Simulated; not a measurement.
# Rb: a stacking-fault curve, part 2 of 3

Aim: for Rb, relax the cell and slide the crystal rigidly across a (0 0 1) plane.

DFT PBE, scalar-relativistic, plane waves, PAW. The steps go on from the part before.

### 4 The undisturbed cell

Input file input.yaml:

```yaml
crystal:
  lattice:
    - [2.4383067907, -8.841972515, 0.0]
    - [4.8766135813, 0.0, 0.0]
    - [0.0, 0.0, 17.7615832068]
  atoms:
    - { symbol: Rb, position: [0.7385220953, 0.6307389524, 0.5] }
    - { symbol: Rb, position: [0.7385220953, 0.1307389524, 0.0] }
    - { symbol: Rb, position: [0.7614779047, 0.3692610476, 0.25] }
    - { symbol: Rb, position: [0.7614779047, 0.8692610476, 0.75] }
    - { symbol: Rb, position: [0.2614779047, 0.3692610476, 0.5] }
    - { symbol: Rb, position: [0.2614779047, 0.8692610476, 0.0] }
    - { symbol: Rb, position: [0.2385220953, 0.6307389524, 0.25] }
    - { symbol: Rb, position: [0.2385220953, 0.1307389524, 0.75] }
basis:
  ecutwfc: 420
kpoints:
  mp_grid: { grid: [6, 10, 3] }
hamiltonian:
  xc: pbe
scf:
  occupations: { method: gaussian, width: 0.15 }
output:
  forces: true
  stress: true
  eigenvalues: true
  write_density: true
  write_potential: true
  elf: true
  volumetric_format: npy
```

The run is started by

```sh
dft run input.yaml --threads 2 --pin off --max-ram 5120MiB --backend cpu --events-out ev --progress --plain --runs-dir out
```

The log of the run:

```text
Warning: crystal.symmetry: narrowed to the stabiliser of the k-point mesh — unitary ops 16 → 8; excluded 8 operations that carry a point of the 6×10×3 mesh (shift [0, 0, 0]) off the mesh (the run samples exactly the mesh kpoints.mp_grid names, as under crystal.symmetry.detect: false, and its converged state has the mesh's symmetry, not the crystal's; ε∞, the Born charges and the force constants of a linear response (`dielectric:` by the response, `phonons.method: dfpt`) are averaged over those of the crystal's operations that the state keeps within a tolerance, where `mesh_tensors`, `unaveraged_element` or `gamma_mean_max_change_ev_ang2` stands beside them; a row that `dielectric.field_direction` solves alone is averaged likewise, with nothing beside; a Γ-centred mesh of equal divisions is mapped onto itself by every operation and keeps the whole group, as does a half-shifted one under kpoints.further_shifts: images)
Warning: RAYON_NUM_THREADS=2 ignored (pool sized by the plan → 2); use --threads N
Engine: dft, aarch64-unknown-linux-gnu
Pseudopotentials: kind: paw
Pseudopotential: Rb, paw, valence charge 9, recommended cutoff 420 eV (normal), Rb.paw
Functional definition: PBE
  parameter kappa = 0.804
  parameter beta = 0.06672455060314922
  exchange = pbe_x(kappa = kappa, mu = beta*pi^2/3)
  correlation = pbe_c(beta = beta)
Crystal: 8 atoms, lattice volume = 765.860 Å³
Basis set: ecut = 420 eV, 14983 PW (Γ), exchange–correlation on 128×72×240 points (8 copies of the dense FFT grid, shifted against one another)
Bands: 44, of which v1, the nominal top of the filled ones, is band 36 counted from 1 (35 counted from 0)
Symmetry: 8 space group operations
k-points: 64 of 180
Non-local potential: Rb, projectors of the file, l = 0: 3, l = 1: 2, l = 2: 2
PAW form: soft (Blöchl's): semilocal exchange-correlation on the pseudo side does not see the compensation charge
PAW one-centre angular grid: Rb, 110 points (default); XC on 64 Gauss nodes
Initial density: superposition of atomic densities (neutral atoms: chi_scale 0, normalization atom), corrected by the library's trained network
Initial wavefunctions: pseudopotential atomic-orbital guess
Functional: x = pbe(κ = 0.804, μ = 0.2195149727645171), c = pbe(β = 0.06672455060314922)
SCF iter   1: F=—  HF=-26138.385415 eV  |F-HF|=—  |Δ(HF+E_count)|=         —  Δρ=5.40e-4  dr2=1.34e-2  ethr=1.77e-3  ⟨swp⟩=11.5  Hψ=12616  notcnv=0
preconditioner: auto → Kerker (q_TF=auto, 1.840 Å⁻¹)  [metal: Δε(μ)=0.001 eV  Ē_g=1.583 eV  σ=0.150 eV  W_gap=0.00  n_scr=90 (ndim 8)  ℏωp=3.8 eV  f_vac=0.000  D(μ)=7.07/eV (n_scr^D=20)]
SCF iter   2: F=—  HF=-26138.385976 eV  |F-HF|=—  |Δ(HF+E_count)|=   5.62e-4  Δρ=3.99e-4  dr2=7.98e-3  ethr=1.87e-5  ⟨swp⟩=2.6  Hψ=4690  notcnv=0  defer=2
SCF iter   3: F=—  HF=-26138.385393 eV  |F-HF|=—  |Δ(HF+E_count)|=   5.83e-4  Δρ=2.00e-4  dr2=1.71e-3  ethr=1.11e-5  ⟨swp⟩=2.1  Hψ=3159  notcnv=0  defer=2
SCF iter   4: F=—  HF=-26138.385235 eV  |F-HF|=—  |Δ(HF+E_count)|=   1.59e-4  Δρ=9.70e-5  dr2=7.99e-5  ethr=2.38e-6  ⟨swp⟩=2.8  Hψ=4511  notcnv=0  defer=2
SCF iter   5: F=—  HF=-26138.385449 eV  |F-HF|=—  |Δ(HF+E_count)|=   2.14e-4  Δρ=2.12e-5  dr2=8.51e-6  ethr=1.11e-7  ⟨swp⟩=3.0  Hψ=5056  notcnv=0  defer=2
SCF iter   6: F=—  HF=-26138.385451 eV  |F-HF|=—  |Δ(HF+E_count)|=   1.91e-6  Δρ=7.77e-6  dr2=1.43e-6  ethr=1.18e-8  ⟨swp⟩=2.0  Hψ=3059  notcnv=0  defer=2
SCF iter   7: F=-26138.385451 eV  HF=-26138.385451 eV  |F-HF|=7.87e-8  |Δ(HF+E_count)|=   6.23e-8  Δρ=2.32e-6  dr2=9.77e-8  ethr=1.39e-10  ⟨swp⟩=18.9  Hψ=28985  notcnv=0
SCF 1 converged in 7 iterations: F = -26138.385451 eV  dr2 = 9.77e-8
SCF converged after 7 iterations
Free energy (F): -26138.385451 eV
Harris-Foulkes:  -26138.385451 eV  (|F-HF|=7.87e-8)
Internal energy: -26138.305917 eV  (E = F + TS)
E sigma→0 (E₀):  -26138.345684 eV
Entropy (-TS):   -0.079534 eV (-9.942 meV/atom)
Fermi energy:    1.751093 eV
--- Per-component energies (eV) ---
  E_band       = -971.923535
  E_kinetic    = 1525.161925
  E_local      = -5812.582753  (includes V_loc(G=0)·N_el)
  E_nonlocal   = 1388.843411
  E_hartree    = 1651.492130
  E_xc         = -1033.491581
  E_vxc        = -1080.543509  (∫ρ·V_xc dr)
  E_paw        = -20944.179379  (= ΣΔE_a)
  E_vpaw       = -295.792667  (= ΣTr[D̂ρ^β])
  E_aug_tail   = -0.000007  (compensation charges beyond the density's cutoff)
  E_ewald      = -2913.549661
  E_smearing   = -0.079534  (= −TS)
  E_closure    = -0.000000  (closes the sum)
  Σ components = -26138.385451   (vs F -26138.385451, Δ=0.00e0)
--- Forces (eV/Å), atoms counted from 1 ---
  atom   1  Rb    -0.00003494    -0.00171877    -0.00001347
  atom   2  Rb    -0.00003494    -0.00171877    -0.00001347
  atom   3  Rb     0.00003494     0.00171877     0.00001347
  atom   4  Rb     0.00003494     0.00171877     0.00001347
  atom   5  Rb     0.00003494     0.00171877    -0.00001347
  atom   6  Rb     0.00003494     0.00171877    -0.00001347
  atom   7  Rb    -0.00003494    -0.00171877     0.00001347
  atom   8  Rb    -0.00003494    -0.00171877     0.00001347
  max |Σ_I F_I| component: 4.34e-19 eV/Å
--- Stress (GPa, compression-positive) ---
       -0.010405       0.000911      -0.000000
        0.000911       0.000082       0.000000
       -0.000000       0.000000       0.011028
  P = ⅓ Tr σ = 0.0002 GPa (0.002 kbar)
--- Band table (eV; the first three rows and the last of 64) ---
  k-point 0: bands = ["-27.2574", "-27.2550", "-27.2550", "-27.2531", "-27.2527", "-27.2508", "-27.2508", "-27.2486", "-11.4136", "-11.4041", "-11.3972", "-11.3958", "-11.3958", "-11.3871", "-11.3523", "-11.3523", "-11.3394", "-11.3394", "-11.3060", "-11.3032", "-11.3032", "-11.3007", "-11.2990", "-11.2962", "-11.2962", "-11.2935", "-11.2931", "-11.2896", "-11.2879", "-11.2879", "-11.2831", "-11.2799", "-0.1570", "0.4160", "0.4160", "1.6883", "1.7142", "2.1670", "2.1857", "2.3381", "2.3381", "2.3748", "2.3749", "2.6917"]
  k-point 1: bands = ["-27.2571", "-27.2562", "-27.2539", "-27.2530", "-27.2528", "-27.2520", "-27.2497", "-27.2489", "-11.4062", "-11.4022", "-11.4002", "-11.3915", "-11.3895", "-11.3883", "-11.3828", "-11.3684", "-11.3214", "-11.3101", "-11.3059", "-11.3044", "-11.3019", "-11.3010", "-11.2987", "-11.2978", "-11.2975", "-11.2948", "-11.2938", "-11.2924", "-11.2905", "-11.2884", "-11.2853", "-11.2833", "-0.0908", "0.1039", "0.8284", "1.3118", "1.7880", "2.0029", "2.2029", "2.2692", "2.5073", "2.5870", "2.6343", "2.7555"]
  k-point 2: bands = ["-27.2571", "-27.2548", "-27.2548", "-27.2530", "-27.2525", "-27.2507", "-27.2507", "-27.2485", "-11.4119", "-11.4020", "-11.3958", "-11.3936", "-11.3934", "-11.3850", "-11.3561", "-11.3559", "-11.3353", "-11.3352", "-11.3130", "-11.3118", "-11.3100", "-11.3085", "-11.3049", "-11.3024", "-11.3008", "-11.2994", "-11.2928", "-11.2905", "-11.2882", "-11.2882", "-11.2833", "-11.2809", "-0.0719", "0.4972", "0.4972", "1.7302", "1.7943", "2.1977", "2.2555", "2.2573", "2.2824", "2.5789", "2.5817", "2.7401"]
  k-point 63: bands = ["-27.2534", "-27.2534", "-27.2515", "-27.2515", "-27.2503", "-27.2503", "-27.2484", "-27.2484", "-11.4065", "-11.4065", "-11.3861", "-11.3861", "-11.3820", "-11.3820", "-11.3793", "-11.3793", "-11.3629", "-11.3629", "-11.3518", "-11.3518", "-11.3439", "-11.3439", "-11.3385", "-11.3385", "-11.3236", "-11.3236", "-11.3051", "-11.3051", "-11.3006", "-11.3006", "-11.2864", "-11.2864", "1.7146", "1.7146", "1.9991", "1.9991", "2.4250", "2.4250", "2.4993", "2.4993", "2.8172", "2.8172", "2.9022", "2.9022"]
```

It took 78 s on 2 threads of Arm Neoverse V2, shared host; peak memory 1.7 GiB.

Axes a, b and c in the maps are those of this run's conventional cell (a, b, c = 4.877, 17.684, 17.762 Å).

Density in a lattice plane of the grid's cell (edges 17.68 and 17.76 Å, at 0.000 of the third edge), which holds Rb.

Ten even steps from ' ' (0.01 e/Å³) to '@' (1.87 e/Å³):
```
    ..==::                              ::==..  
                                                
                                                
                                                
      ..          ..          ..          ..    
                                                
                                                
                                                
                ::==..      ..==::              
                @@****      ****@@              
                ::==..      ..==::              
                                                
                                                
                                                
      ..          ..          ..          ..    
                                                
                                                
                                                
    ..==::                              ::==..  
    **++@@                              @@++**  
```
Columns run along the first of these edges and rows up along the second, over one cell in 24 and 20 even steps from the bottom left corner. Atoms in the plane (fractional): Rb at (0.63, 0.50), Rb at (0.13, 0.00), Rb at (0.37, 0.50), Rb at (0.87, 0.00).

ELF in the same plane.

Ten even steps from '0' (0.00) to '9' (0.87):
```
106981153234443235118960
420001455444344455410002
531013431012421013431013
300100300200200200300100
204720202740204720202740
200100300100300100300100
421013431013531013431012
344455410002420001455444
443335118960106981153334
432124149091019094142123
443335118960106981153334
344455410002420001455444
421013431013531013431012
200100300100300100300100
204720202740204720202740
300100300200200200300100
531013431012421013431013
420001455444344455410002
106981153234443235118960
019094142123432124149091
```
Columns run along the first of these edges and rows up along the second, over one cell in 24 and 20 even steps from the bottom left corner. Atoms in the plane (fractional): Rb at (0.63, 0.50), Rb at (0.13, 0.00), Rb at (0.37, 0.50), Rb at (0.87, 0.00).

Both are smooth fields of the valence electrons: close to the nuclei they are not physical.

The cell is repeated 2 times, 8 atoms in all. Reference values: F = -26138.3855 eV; pressure 0.00 GPa; largest force 0.002 eV/Å; gap on the mesh none (metal).

### 5 Next: a stacking-fault curve

The cut lies on the cell's a–b face, a (0 0 1) plane of area 43.12 Å², between layers 4.44 Å apart (Rb below, Rb above); the cell is 17.8 Å thick. Vector c is tilted by f times 1·a + 1·b (length 11.476 Å) with the atoms' Cartesian places fixed: one unrelaxed fault per cell.

### 6 Point f = 0.200

Input file input.yaml:

```yaml
crystal:
  lattice:
    - [2.4383067907, -8.841972515, 0.0]
    - [4.8766135813, 0.0, 0.0]
    - [1.4629840744, -1.768394503, 17.7615832068]
  atoms:
    - { symbol: Rb, position: [0.6635220953, 0.5557389524, 0.375] }
    - { symbol: Rb, position: [0.5635220953, -0.0442610477, 0.875] }
    - { symbol: Rb, position: [0.7364779047, 0.3442610476, 0.125] }
    - { symbol: Rb, position: [0.6364779047, 0.7442610476, 0.625] }
    - { symbol: Rb, position: [0.1864779047, 0.2942610476, 0.375] }
    - { symbol: Rb, position: [0.0864779047, 0.6942610476, 0.875] }
    - { symbol: Rb, position: [0.2135220953, 0.6057389524, 0.125] }
    - { symbol: Rb, position: [0.1135220953, 0.0057389523, 0.625] }
basis:
  ecutwfc: 420
kpoints:
  mp_grid: { grid: [6, 10, 3] }
hamiltonian:
  xc: pbe
scf:
  occupations: { method: gaussian, width: 0.15 }
output:
  forces: true
  stress: true
  eigenvalues: true
```

The run is started by

```sh
dft run input.yaml --threads 2 --pin off --max-ram 5120MiB --backend cpu --events-out ev --progress --plain --runs-dir out
```

The log of the run, shortened:

```text
Warning: RAYON_NUM_THREADS=2 ignored (pool sized by the plan → 2); use --threads N
[...]
[... 3 set-up lines as earlier in the session ...]
[...]
Crystal: 8 atoms, lattice volume = 765.860 Å³
Basis set: ecut = 420 eV, 14953 PW (Γ), exchange–correlation on 128×72×240 points (8 copies of the dense FFT grid, shifted against one another)
[...]
  atom   5  Rb     0.00015835     0.00134990     0.00072656
  atom   6  Rb    -0.03165974     0.03064061     0.01536935
  atom   7  Rb     0.03165974    -0.03064061    -0.01536935
  atom   8  Rb    -0.00015835    -0.00134990    -0.00072656
[...]
--- Stress (GPa, compression-positive) ---
       -0.020295      -0.000063      -0.006196
       -0.000063       0.037240      -0.031213
       -0.006196      -0.031213      -0.060650
  P = ⅓ Tr σ = -0.0146 GPa (-0.146 kbar)
--- Band table (eV; the first three rows and the last of 92) ---
[...]
```

Run time: 78 s. Hardware: 2 threads of Arm Neoverse V2, shared host; peak memory 2.1 GiB.

### 7 f = 0.400

Input file input.yaml:

```yaml
crystal:
  lattice:
    - [2.4383067907, -8.841972515, 0.0]
    - [4.8766135813, 0.0, 0.0]
    - [2.9259681488, -3.536789006, 17.7615832068]
  atoms:
    - { symbol: Rb, position: [0.5885220953, 0.4807389524, 0.375] }
    - { symbol: Rb, position: [0.3885220953, -0.2192610477, 0.875] }
    - { symbol: Rb, position: [0.7114779047, 0.3192610476, 0.125] }
    - { symbol: Rb, position: [0.5114779047, 0.6192610476, 0.625] }
    - { symbol: Rb, position: [0.1114779047, 0.2192610476, 0.375] }
    - { symbol: Rb, position: [-0.0885220953, 0.5192610476, 0.875] }
    - { symbol: Rb, position: [0.1885220953, 0.5807389523, 0.125] }
    - { symbol: Rb, position: [-0.0114779047, -0.1192610477, 0.625] }
basis:
  ecutwfc: 420
kpoints:
  mp_grid: { grid: [6, 10, 3] }
hamiltonian:
  xc: pbe
scf:
  occupations: { method: gaussian, width: 0.15 }
output:
  forces: true
  stress: true
  eigenvalues: true
```

The run is started by

```sh
dft run input.yaml --threads 2 --pin off --max-ram 5120MiB --backend cpu --events-out ev --progress --plain --runs-dir out
```

The log of the run, shortened:

```text
[...]
SCF converged after 8 iterations
Free energy (F): -26138.378730 eV
[...]
E sigma→0 (E₀):  -26138.336978 eV
Entropy (-TS):   -0.083504 eV (-10.438 meV/atom)
Fermi energy:    1.752368 eV
[...]
--- Forces (eV/Å), atoms counted from 1 ---
  atom   1  Rb    -0.00000231    -0.00141599    -0.00013691
  atom   2  Rb     0.05136412    -0.02241380    -0.00525082
  atom   3  Rb    -0.05136412     0.02241380     0.00525082
[...]
  atom   5  Rb     0.00001634     0.00142309     0.00022640
  atom   6  Rb    -0.01149811    -0.02121473    -0.00343656
  atom   7  Rb     0.01149811     0.02121473     0.00343656
  atom   8  Rb    -0.00001634    -0.00142309    -0.00022640
[...]
--- Stress (GPa, compression-positive) ---
       -0.032191      -0.007218      -0.036891
       -0.007218       0.022070       0.043376
       -0.036891       0.043376       0.019584
  P = ⅓ Tr σ = 0.0032 GPa (0.032 kbar)
--- Band table (eV; the first three rows and the last of 92) ---
[...]
```

It took 79 s on 2 threads of Arm Neoverse V2, shared host; peak memory 2.1 GiB.

### 8 At f = 0.100

Input file input.yaml:

```yaml
crystal:
  lattice:
    - [2.4383067907, -8.841972515, 0.0]
    - [4.8766135813, 0.0, 0.0]
    - [0.7314920372, -0.8841972515, 17.7615832068]
  atoms:
    - { symbol: Rb, position: [0.7010220953, 0.5932389524, 0.375] }
    - { symbol: Rb, position: [0.6510220953, 0.0432389523, 0.875] }
    - { symbol: Rb, position: [0.7489779047, 0.3567610476, 0.125] }
    - { symbol: Rb, position: [0.6989779047, 0.8067610476, 0.625] }
    - { symbol: Rb, position: [0.2239779047, 0.3317610476, 0.375] }
    - { symbol: Rb, position: [0.1739779047, 0.7817610476, 0.875] }
    - { symbol: Rb, position: [0.2260220953, 0.6182389524, 0.125] }
    - { symbol: Rb, position: [0.1760220953, 0.0682389523, 0.625] }
basis:
  ecutwfc: 420
kpoints:
  mp_grid: { grid: [6, 10, 3] }
hamiltonian:
  xc: pbe
scf:
  occupations: { method: gaussian, width: 0.15 }
output:
  forces: true
  stress: true
  eigenvalues: true
```

The run is started by

```sh
dft run input.yaml --threads 2 --pin off --max-ram 5120MiB --backend cpu --events-out ev --progress --plain --runs-dir out
```

The log of the run, shortened:

```text
Warning: RAYON_NUM_THREADS=2 ignored (pool sized by the plan → 2); use --threads N
[...]
[... 3 set-up lines as earlier in the session ...]
[...]
Crystal: 8 atoms, lattice volume = 765.860 Å³
Basis set: ecut = 420 eV, 14927 PW (Γ), exchange–correlation on 128×72×240 points (8 copies of the dense FFT grid, shifted against one another)
[...]
  atom   5  Rb     0.00011473     0.00155176     0.00005901
  atom   6  Rb    -0.01457105     0.02848568    -0.01770573
  atom   7  Rb     0.01457105    -0.02848568     0.01770573
  atom   8  Rb    -0.00011473    -0.00155176    -0.00005901
[...]
--- Stress (GPa, compression-positive) ---
       -0.015751       0.003375      -0.001326
        0.003375       0.013216      -0.038960
       -0.001326      -0.038960      -0.013892
  P = ⅓ Tr σ = -0.0055 GPa (-0.055 kbar)
--- Band table (eV; the first three rows and the last of 92) ---
[...]
```

It took 75 s on 2 threads of Arm Neoverse V2, shared host; peak memory 2.1 GiB.

(Part 2 of 3 ends here.)
